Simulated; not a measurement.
# Si on a Al(101) slab cut from the P6_3/mmc phase: a probe moved over the surface at fixed height

Computed with an electronic-structure code (DFT PBE+D3(BJ), scalar-relativistic, plane waves, PAW, unless a step's input says otherwise).

**1. The system as given**

It takes space group P6_3/mmc (No. 194, hexagonal). The conventional cell has a = 2.827 Å, b = 2.827 Å, c = 9.186 Å, α = 90.00°, β = 90.00°, γ = 120.00°. Al (site symmetry -3m) has 12 Al at 2.82 to 2.83 Å as nearest neighbours. Al (site symmetry -6m2) is surrounded by 12 Al at 2.82 to 2.83 Å.

Structure file:

```cif
data_structure
_symmetry_space_group_name_H-M 'P6_3/mmc'
_symmetry_Int_Tables_number 194
_cell_length_a 2.8271
_cell_length_b 2.8271
_cell_length_c 9.1860
_cell_angle_alpha 90.000
_cell_angle_beta 90.000
_cell_angle_gamma 120.000
_cell_volume 63.58
loop_
_atom_site_label
_atom_site_type_symbol
_atom_site_symmetry_multiplicity
_atom_site_Wyckoff_symbol
_atom_site_fract_x
_atom_site_fract_y
_atom_site_fract_z
_atom_site_occupancy
Al1 Al 2 a 0.00000 0.00000 0.00000 1
Al2 Al 2 c 0.33333 0.66667 0.25000 1
```

Source of the structure: the Materials Project (structure only). Such an entry need not be the stable form.

**6. Setting up the map**

Atoms count from 1 in the order of the input.

Si is moved over the surface cell at a fixed height above a rigid substrate; the origin of the map has the adsorbate above Al17; the height is held at 2.50 Å.

The axes are (1) position of Si19 along the first surface vector, from above Al17: 4 values from 0.00 to 0.75, periodic; (2) position of Si19 along the second surface vector, from above Al17: 4 values from 0.00 to 0.75, periodic.

Nothing else is relaxed. Points are written as (first, second).

The two vectors of the plane (Å): (2.815, 0.000, 0.000); (-1.407, 9.558, 0.000).

(The set-up runs are not shown.)

**7. Point (0/4, 2/4) of the map's two axes**

The input, input.yaml:

```yaml
crystal:
  lattice:
    - [5.6295564808, 0.0, 0.0]
    - [-1.4073891202, 9.5578778908, 0.0]
    - [0.0, 0.0, 22.1042805494]
  atoms:
    - { symbol: Al, position: [0.2662617278, 0.0650469111, 0.1809604249] }
    - { symbol: Al, position: [0.7662617278, 0.0650469111, 0.1809604249] }
    - { symbol: Al, position: [0.3355374477, 0.3421497907, 0.225391017] }
    - { symbol: Al, position: [0.8355374477, 0.3421497907, 0.225391017] }
    - { symbol: Al, position: [0.1493925917, 0.5975703667, 0.2342771354] }
    - { symbol: Al, position: [0.6493925917, 0.5975703667, 0.2342771354] }
    - { symbol: Al, position: [0.4632477356, 0.8529909426, 0.2431632539] }
    - { symbol: Al, position: [0.9632477357, 0.8529909426, 0.2431632539] }
    - { symbol: Al, position: [0.0317418082, 0.1259746106, 0.2895407011] }
    - { symbol: Al, position: [0.5317418082, 0.1259746106, 0.2895407011] }
    - { symbol: Al, position: [0.0992864967, 0.3978275838, 0.3397800048] }
    - { symbol: Al, position: [0.5992864967, 0.3978275838, 0.3397800048] }
    - { symbol: Al, position: [0.4111916628, 0.6531641993, 0.3465074574] }
    - { symbol: Al, position: [0.9111916628, 0.6531641993, 0.3465074574] }
    - { symbol: Al, position: [0.2244214622, 0.9056957507, 0.3547003707] }
    - { symbol: Al, position: [0.7244214622, 0.9056957507, 0.3547003707] }
    - { symbol: Al, position: [0.2954379713, 0.1744826116, 0.3983065873] }
    - { symbol: Al, position: [0.7954379713, 0.1744826116, 0.3983065873] }
    - { symbol: Si, position: [0.2954379713, 0.6744826116, 0.5114068528] }
basis:
  ecutwfc: 420
kpoints:
  mp_grid: { grid: [5, 3, 1] }
hamiltonian:
  xc: pbe
  dispersion: d3bj
scf:
  occupations: { method: gaussian, width: 0.1 }
output:
  forces: true
  eigenvalues: true
efield:
  axis: 3
  dipole_correction: true
  ramp_width: 0.04
```

Launch:

```bash
$ dft run input.yaml --threads 1 --pin off --max-ram 3072MiB --backend cpu --events-out ev --progress --plain --runs-dir out
```

**Question.** How long does this run take on 1 thread of Arm Neoverse V1, shared host, and how much memory does it need?

About 57 s, with a peak of 1.1 GiB.
